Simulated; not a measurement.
# MnPt3: tests of the settings, part 2 of 4

This session on MnPt3 sets out to test the length of the Broyden history.

DFT PBEsol, scalar-relativistic, plane waves, PAW.

## Step 4: Length of the Broyden history set to 3

The input, input.yaml:

```yaml
crystal:
  lattice:
    - [3.897, 0.0, 0.0]
    - [0.0, 3.897, 0.0]
    - [0.0, 0.0, 3.897]
  atoms:
    - { symbol: Mn, position: [0.0, 0.0, 0.0], spin: 4.11 }
    - { symbol: Pt, position: [0.0, 0.5, 0.5], spin: 0.16 }
    - { symbol: Pt, position: [0.5, 0.0, 0.5], spin: 0.16 }
    - { symbol: Pt, position: [0.5, 0.5, 0.0], spin: 0.16 }
basis:
  ecutwfc: 420
kpoints:
  mp_grid: { grid: [12, 12, 12] }
hamiltonian:
  xc: pbesol
scf:
  occupations: { method: gaussian, width: 0.1 }
  mixing: { ndim: 3, algorithm: broyden }
  max_iter: 120
  lower_state_search: "off"
  initial_density: { chi_scale: 0, normalization: atom }
output:
  forces: true
  stress: true
  eigenvalues: true
  populations: true
magnetization:
  spin_polarized: true
```

Command:

```sh
$ dft run input.yaml --threads 1 --pin off --max-ram 2560MiB --backend cpu --events-out ev --progress --plain --runs-dir out
```

Log:

```text
Warning: RAYON_NUM_THREADS=1 ignored (pool sized by the plan → 1); use --threads N
Engine: dft, x86_64-unknown-linux-gnu
Pseudopotentials: kind: paw
Pseudopotential: Mn, paw, valence charge 15, recommended cutoff 420 eV (normal), Mn.paw
Pseudopotential: Pt, paw, valence charge 18, recommended cutoff 420 eV (normal), Pt.paw
Functional definition: PBEsol
  exchange = pbesol_x
  correlation = pbesol_c
Crystal: 4 atoms, lattice volume = 59.182 Å³
Basis set: ecut = 420 eV, 1189 PW (Γ), exchange–correlation on 54×54×54 points (8 copies of the dense FFT grid, shifted against one another)
Bands: 45, of which v1, the nominal top of the filled ones, is band 35 counted from 1 (34 counted from 0)
Symmetry: 48 space group operations
Space group: Pm-3m (ITA 221), of the structure as read, at distance tolerance 3.9e-5 Å
Magnetic group: BNS 221.92 (UNI 1594), of the structure as read, at distance tolerance 3.9e-5 Å
k-points: 84 of 1728
Non-local potential: Mn, projectors of the file, l = 0: 3, l = 1: 2, l = 2: 3, l = 3: 1
Non-local potential: Pt, projectors of the file, l = 0: 3, l = 1: 2, l = 2: 2, l = 3: 1
PAW form: soft (Blöchl's): semilocal exchange-correlation on the pseudo side does not see the compensation charge
PAW frozen core: Mn, regenerated for the run's functional, and the local potential with it (the file was generated under x = pbe(κ = 0.804, μ = 0.2195149727645171), c = pbe(β = 0.06672455060314922))
PAW frozen core: Pt, regenerated for the run's functional, and the local potential with it (the file was generated under x = pbe(κ = 0.804, μ = 0.2195149727645171), c = pbe(β = 0.06672455060314922))
PAW one-centre angular grid: Mn, 590 points (default); XC on 64 Gauss nodes
PAW one-centre angular grid: Pt, 590 points (default); XC on 64 Gauss nodes
Initial density: superposition of atomic densities (neutral atoms: chi_scale 0, normalization atom)
Starting moments: Σ|m| = 4.59 μB on 4 of 4 sites
Initial wavefunctions: pseudopotential atomic-orbital guess
Functional: x = pbesol(κ = 0.804, μ = 0.12345679012345678), c = pbesol(β = 0.046)
SCF iter   1: F=—  HF=-41024.735142 eV  |F-HF|=—  |Δ(HF+E_count)|=         —  Δρ=1.55e-1 (↑7.08e-2 ↓1.55e-1)  dr2=4.03e1  dr2_m=1.67e0  M=3.488 μB ∫|m|=3.532 μB  β_m=0.30  ethr=3.10e-3  ⟨swp⟩=5.4  Hψ=24283  notcnv=0  defer=111
preconditioner: auto → Kerker (q_TF=auto, 2.799 Å⁻¹)  [metal: Δε(μ)=0.008 eV  Ē_g=9.003 eV  σ=0.100 eV  W_gap=0.04  n_scr=26 (ndim 3)  ℏωp=29.4 eV  f_vac=0.000  D(μ)=4.13/eV (n_scr^D=32)]
spin=Collinear: Kerker preconditioning applied to the charge; magnetization (m = ρ↑ − ρ↓) channel mixes plain (no charge-response kernel on spin).
SCF iter   2: F=—  HF=-41022.570006 eV  |F-HF|=—  |Δ(HF+E_count)|=    2.17e0  Δρ=9.81e-2 (↑9.81e-2 ↓4.44e-2)  dr2=9.79e0  dr2_m=5.24e-1  M=3.474 μB ∫|m|=3.575 μB  β_m=0.30  ethr=3.10e-3  ⟨swp⟩=3.1  Hψ=14709  notcnv=0  defer=556  κ⁻¹=1.0e0(r=1)
SCF iter   3: F=—  HF=-41021.693671 eV  |F-HF|=—  |Δ(HF+E_count)|=   8.76e-1  Δρ=2.92e-2 (↑2.40e-2 ↓2.92e-2)  dr2=1.49e0  dr2_m=7.24e-2  M=4.140 μB ∫|m|=4.232 μB  β_m=1.00  ethr=3.10e-3  ⟨swp⟩=2.5  Hψ=13274  notcnv=0  defer=610  κ⁻¹=6.0e-3(r=2)
SCF iter   4: F=—  HF=-41021.373220 eV  |F-HF|=—  |Δ(HF+E_count)|=   3.20e-1  Δρ=1.19e-2 (↑1.19e-2 ↓9.01e-3)  dr2=4.81e-2  dr2_m=3.56e-2  M=4.195 μB ∫|m|=4.360 μB  β_m=0.30  ethr=2.16e-3  ⟨swp⟩=2.2  Hψ=12091  notcnv=0  defer=607  κ⁻¹=1.1e-4(r=3)
SCF iter   5: F=—  HF=-41021.414374 eV  |F-HF|=—  |Δ(HF+E_count)|=   4.12e-2  Δρ=8.81e-3 (↑5.37e-3 ↓8.81e-3)  dr2=2.71e-2  dr2_m=1.86e-2  M=4.184 μB ∫|m|=4.357 μB  β_m=0.30  ethr=6.96e-5  ⟨swp⟩=2.0  Hψ=9828  notcnv=0  defer=623  κ⁻¹=4.8e-4(r=3)
SCF iter   6: F=—  HF=-41021.434099 eV  |F-HF|=—  |Δ(HF+E_count)|=   1.97e-2  Δρ=6.20e-3 (↑3.82e-3 ↓6.20e-3)  dr2=5.35e-3  dr2_m=1.32e-2  M=4.189 μB ∫|m|=4.369 μB  β_m=1.20  ethr=3.93e-5  ⟨swp⟩=2.5  Hψ=12385  notcnv=0  defer=623
Mixer restart at iter 6: flushing history
spin-set hold released at iteration 6 (site moments contracting): the magnetisation degrees of freedom join the quasi-Newton model from the next iteration; the mixer history was flushed
SCF iter   7: F=—  HF=-41021.432031 eV  |F-HF|=—  |Δ(HF+E_count)|=   2.07e-3  Δρ=8.82e-4 (↑8.82e-4 ↓5.84e-4)  dr2=3.79e-4  dr2_m=6.54e-5  M=4.194 μB ∫|m|=4.390 μB  β_m=1.20  ethr=7.76e-6  ⟨swp⟩=2.0  Hψ=11552  notcnv=0  defer=623  κ⁻¹=1.0e0(r=1)
SCF iter   8: F=—  HF=-41021.443110 eV  |F-HF|=—  |Δ(HF+E_count)|=   1.11e-2  Δρ=7.77e-4 (↑7.77e-4 ↓4.42e-4)  dr2=2.98e-4  dr2_m=4.63e-5  M=4.193 μB ∫|m|=4.392 μB  β_m=1.20  ethr=5.50e-7  ⟨swp⟩=2.0  Hψ=12062  notcnv=0  defer=623  κ⁻¹=1.5e-3(r=2)
SCF iter   9: F=—  HF=-41021.453615 eV  |F-HF|=—  |Δ(HF+E_count)|=   1.05e-2  Δρ=2.76e-4 (↑2.76e-4 ↓2.44e-4)  dr2=8.05e-5  dr2_m=3.06e-6  M=4.194 μB ∫|m|=4.396 μB  β_m=1.20  ethr=4.32e-7  ⟨swp⟩=2.0  Hψ=12537  notcnv=0  defer=623  κ⁻¹=1.5e-3(r=3)
SCF iter  10: F=—  HF=-41021.455540 eV  |F-HF|=—  |Δ(HF+E_count)|=   1.93e-3  Δρ=1.29e-4 (↑1.28e-4 ↓1.29e-4)  dr2=3.86e-5  dr2_m=1.33e-7  M=4.195 μB ∫|m|=4.400 μB  β_m=1.20  ethr=1.17e-7  ⟨swp⟩=2.0  Hψ=12897  notcnv=0  defer=623  κ⁻¹=1.6e-2(r=3)
SCF iter  11: F=—  HF=-41021.455300 eV  |F-HF|=—  |Δ(HF+E_count)|=   2.41e-4  Δρ=1.34e-4 (↑1.34e-4 ↓8.48e-5)  dr2=1.58e-5  dr2_m=2.10e-6  M=4.194 μB ∫|m|=4.400 μB  β_m=1.20  ethr=5.59e-8  ⟨swp⟩=2.0  Hψ=12025  notcnv=0  defer=623  κ⁻¹=1.1e-2(r=3)
SCF iter  12: F=—  HF=-41021.455586 eV  |F-HF|=—  |Δ(HF+E_count)|=   2.86e-4  Δρ=4.65e-5 (↑4.65e-5 ↓2.79e-5)  dr2=3.00e-6  dr2_m=1.50e-7  M=4.194 μB ∫|m|=4.399 μB  β_m=1.20  ethr=2.29e-8  ⟨swp⟩=2.0  Hψ=12557  notcnv=0  defer=623  κ⁻¹=2.3e-2(r=3)
SCF iter  13: F=—  HF=-41021.455609 eV  |F-HF|=—  |Δ(HF+E_count)|=   2.24e-5  Δρ=2.37e-5 (↑2.32e-5 ↓2.37e-5)  dr2=3.65e-7  dr2_m=2.81e-9  M=4.193 μB ∫|m|=4.398 μB  β_m=1.20  ethr=4.35e-9  ⟨swp⟩=2.0  Hψ=12693  notcnv=0  defer=623  κ⁻¹=1.4e-2(r=3)
SCF iter  14: F=—  HF=-41021.455613 eV  |F-HF|=—  |Δ(HF+E_count)|=   4.04e-6  Δρ=1.40e-5 (↑1.40e-5 ↓1.33e-5)  dr2=1.52e-7  dr2_m=2.48e-9  M=4.194 μB ∫|m|=4.398 μB  β_m=1.20  ethr=1.45e-10  ⟨swp⟩=9.6  Hψ=34681  notcnv=0  κ⁻¹=3.1e-3(r=3)
SCF iter  15: F=—  HF=-41021.455614 eV  |F-HF|=—  |Δ(HF+E_count)|=   1.59e-6  Δρ=5.64e-6 (↑4.65e-6 ↓5.64e-6)  dr2=2.83e-8  dr2_m=5.29e-9  M=4.194 μB ∫|m|=4.399 μB  β_m=1.20  ethr=1.45e-10  ⟨swp⟩=5.0  Hψ=30065  notcnv=0  κ⁻¹=8.1e-3(r=3)
SCF iter  16: F=—  HF=-41021.455615 eV  |F-HF|=—  |Δ(HF+E_count)|=   3.76e-7  Δρ=2.64e-6 (↑2.14e-6 ↓2.64e-6)  dr2=1.13e-8  dr2_m=1.18e-10  M=4.194 μB ∫|m|=4.399 μB  β_m=1.20  ethr=4.09e-11  ⟨swp⟩=3.0  Hψ=19648  notcnv=0  κ⁻¹=1.3e-1(r=3)
SCF iter  17: F=—  HF=-41021.455615 eV  |F-HF|=—  |Δ(HF+E_count)|=   3.15e-8  Δρ=2.20e-6 (↑2.02e-6 ↓2.20e-6)  dr2=5.39e-9  dr2_m=5.03e-10  M=4.194 μB ∫|m|=4.399 μB  β_m=1.20  ethr=1.64e-11  ⟨swp⟩=2.0  Hψ=14004  notcnv=0  κ⁻¹=1.6e-2(r=3)
SCF iter  18: F=-41021.455615 eV  HF=-41021.455615 eV  |F-HF|=3.56e-8  |Δ(HF+E_count)|=   7.99e-8  Δρ=1.76e-6 (↑1.76e-6 ↓1.56e-6)  dr2=2.82e-9  dr2_m=2.32e-10  M=4.194 μB ∫|m|=4.399 μB  ethr=7.81e-12  ⟨swp⟩=3.4  Hψ=18557  notcnv=0
SCF 1 converged in 18 iterations: F = -41021.455615 eV  dr2 = 2.82e-9
this state was not tested for a lower state beside it, because the mixer in use, unlike msr1, does not test its closes by its own steps (another_mixer; see scf.mixing.algorithm and scf.lower_state_search)
SCF converged after 18 iterations
Magnetization: 4.1937 μB (36.5968 up, 32.4032 down)
Absolute magnetization: 4.4007 μB (∫|ρ↑−ρ↓|, with the PAW one-centre terms)
Spin contamination: 0.2154 ħ² per cell (⟨S²⟩ above its minimum at these occupations)
Per-site moments (μB) at R_I (Å): [(3.7343955267568867, 1.1366829895921402), (0.1451645709789224, 1.1366829895921402), (0.1451645709789225, 1.1366829895921402), (0.14516457097892244, 1.1366829895921402)]
Free energy (F): -41021.455615 eV
Harris-Foulkes:  -41021.455615 eV  (|F-HF|=3.56e-8)
Internal energy: -41021.440165 eV  (E = F + TS)
E sigma→0 (E₀):  -41021.447890 eV
Entropy (-TS):   -0.015449 eV (-3.862 meV/atom)
Fermi energy:    21.340784 eV
--- Per-component energies (eV) ---
  E_band       = -636.672137
  E_kinetic    = 2215.027846
  E_local      = -6253.637533  (includes V_loc(G=0)·N_el)
  E_nonlocal   = 855.643904
  E_hartree    = 2386.718469
  E_xc         = -893.666268
  E_vxc        = -1051.991811  (∫ρ·V_xc dr)
  E_paw        = -29222.225888  (= ΣΔE_a)
  E_vpaw       = -1175.152702  (= ΣTr[D̂ρ^β])
  E_aug_tail   = 0.000526  (compensation charges beyond the density's cutoff)
  E_ewald      = -10110.331814
  E_core_change = 1.030594  (= ΣΔE_core)
  E_smearing   = -0.015449  (= −TS)
  E_closure    = -0.000000  (closes the sum)
  Σ components = -41021.455615   (vs F -41021.455615, Δ=0.00e0)
--- Forces (eV/Å), atoms counted from 1 ---
  atom   1  Mn    -0.00000000     0.00000000     0.00000000
  atom   2  Pt     0.00000000    -0.00000000     0.00000000
  atom   3  Pt    -0.00000000    -0.00000000     0.00000000
  atom   4  Pt     0.00000000     0.00000000     0.00000000
  max |Σ_I F_I| component: 6.81e-29 eV/Å
--- Stress (GPa, compression-positive) ---
       -4.428862      -0.000000       0.000000
        0.000000      -4.428862       0.000000
        0.000000       0.000000      -4.428862
  P = ⅓ Tr σ = -4.4289 GPa (-44.289 kbar)
--- Band table (eV; the first three rows and the last of 168) ---
  k-point 0 ↑: bands = ["-77.2110", "-77.1746", "-77.1746", "-59.3588", "-31.5693", "-31.5693", "-31.5693", "-31.3294", "-31.3294", "-31.3294", "-31.2271", "-31.2271", "-31.2271", "-28.2186", "-28.2186", "-28.2186", "11.4913", "14.3213", "14.9350", "14.9350", "15.1433", "15.1433", "15.1433", "17.9897", "17.9897", "17.9897", "19.7562", "19.7562", "20.9776", "20.9776", "21.1796", "21.1796", "21.1796", "21.4557", "21.9173", "21.9173", "21.9173", "23.0447", "23.0447", "23.0447", "29.7177", "29.7177", "31.4837", "32.3179", "32.3179"]
  k-point 1 ↑: bands = ["-77.2105", "-77.1752", "-77.1746", "-59.3588", "-31.5660", "-31.5660", "-31.5637", "-31.3303", "-31.3303", "-31.3296", "-31.2330", "-31.2294", "-31.2294", "-28.2191", "-28.2188", "-28.2188", "11.5821", "14.3803", "14.9625", "15.0075", "15.1766", "15.1967", "15.1967", "17.9369", "18.0264", "18.0264", "19.7024", "19.7755", "20.8896", "20.8896", "20.8908", "20.9433", "21.1786", "21.3749", "21.5579", "21.5579", "21.9175", "22.6037", "23.6467", "23.6467", "29.6619", "29.9012", "31.5930", "32.3743", "32.3743"]
  k-point 2 ↑: bands = ["-77.2089", "-77.1768", "-77.1746", "-59.3588", "-31.5566", "-31.5566", "-31.5473", "-31.3332", "-31.3332", "-31.3302", "-31.2505", "-31.2358", "-31.2358", "-28.2205", "-28.2193", "-28.2193", "11.8499", "14.5479", "15.0364", "15.2184", "15.2743", "15.3562", "15.3562", "17.7867", "18.1342", "18.1342", "19.5449", "19.8321", "20.1514", "20.1514", "20.6462", "20.8180", "21.1581", "21.1581", "21.1652", "21.1762", "21.5847", "21.9182", "24.6666", "24.6666", "29.5074", "29.8141", "32.2898", "32.2898", "32.5672"]
  k-point 83 ↓: bands = ["-77.0888", "-77.0888", "-77.0888", "-55.3235", "-31.5954", "-31.3854", "-31.3854", "-31.3854", "-31.1602", "-31.1602", "-31.0909", "-31.0909", "-31.0909", "-24.2622", "-24.2622", "-24.2622", "14.6496", "14.6496", "14.6496", "14.8361", "17.5530", "17.5530", "17.5530", "18.5682", "18.5682", "18.5682", "19.3289", "19.3289", "20.8951", "20.9781", "20.9781", "20.9781", "21.5938", "21.5938", "21.5938", "23.2941", "23.2941", "23.2941", "23.6859", "23.6859", "27.2944", "27.2944", "27.2944", "29.6522", "36.1003"]
--- Löwdin populations: 4 sites ---
  site symbol       q [e]    m [muB]
     0     Mn     14.4670     3.8384
     1     Pt     17.9534     0.1383
     2     Pt     17.9534     0.1383
     3     Pt     17.9534     0.1383
  spilling = 0.009753 (of n_electrons = 69.000000)
```

Run time: 37 s. Hardware: 1 thread of Intel Xeon Platinum 8124M at 3.00GHz (Skylake/Cascade Lake), shared host; peak memory 0.58 GiB.

Read-out: -10255.3620 eV/atom at zero smearing, pressure -4.43 GPa and no gap on the mesh. Site moments in spheres: Mn +3.73, Pt +0.15 (×3) μB; cell moment 4.19 μB. The log warns that the state wasn't tested for a lower one.

(Continued in part 3 of 4.)
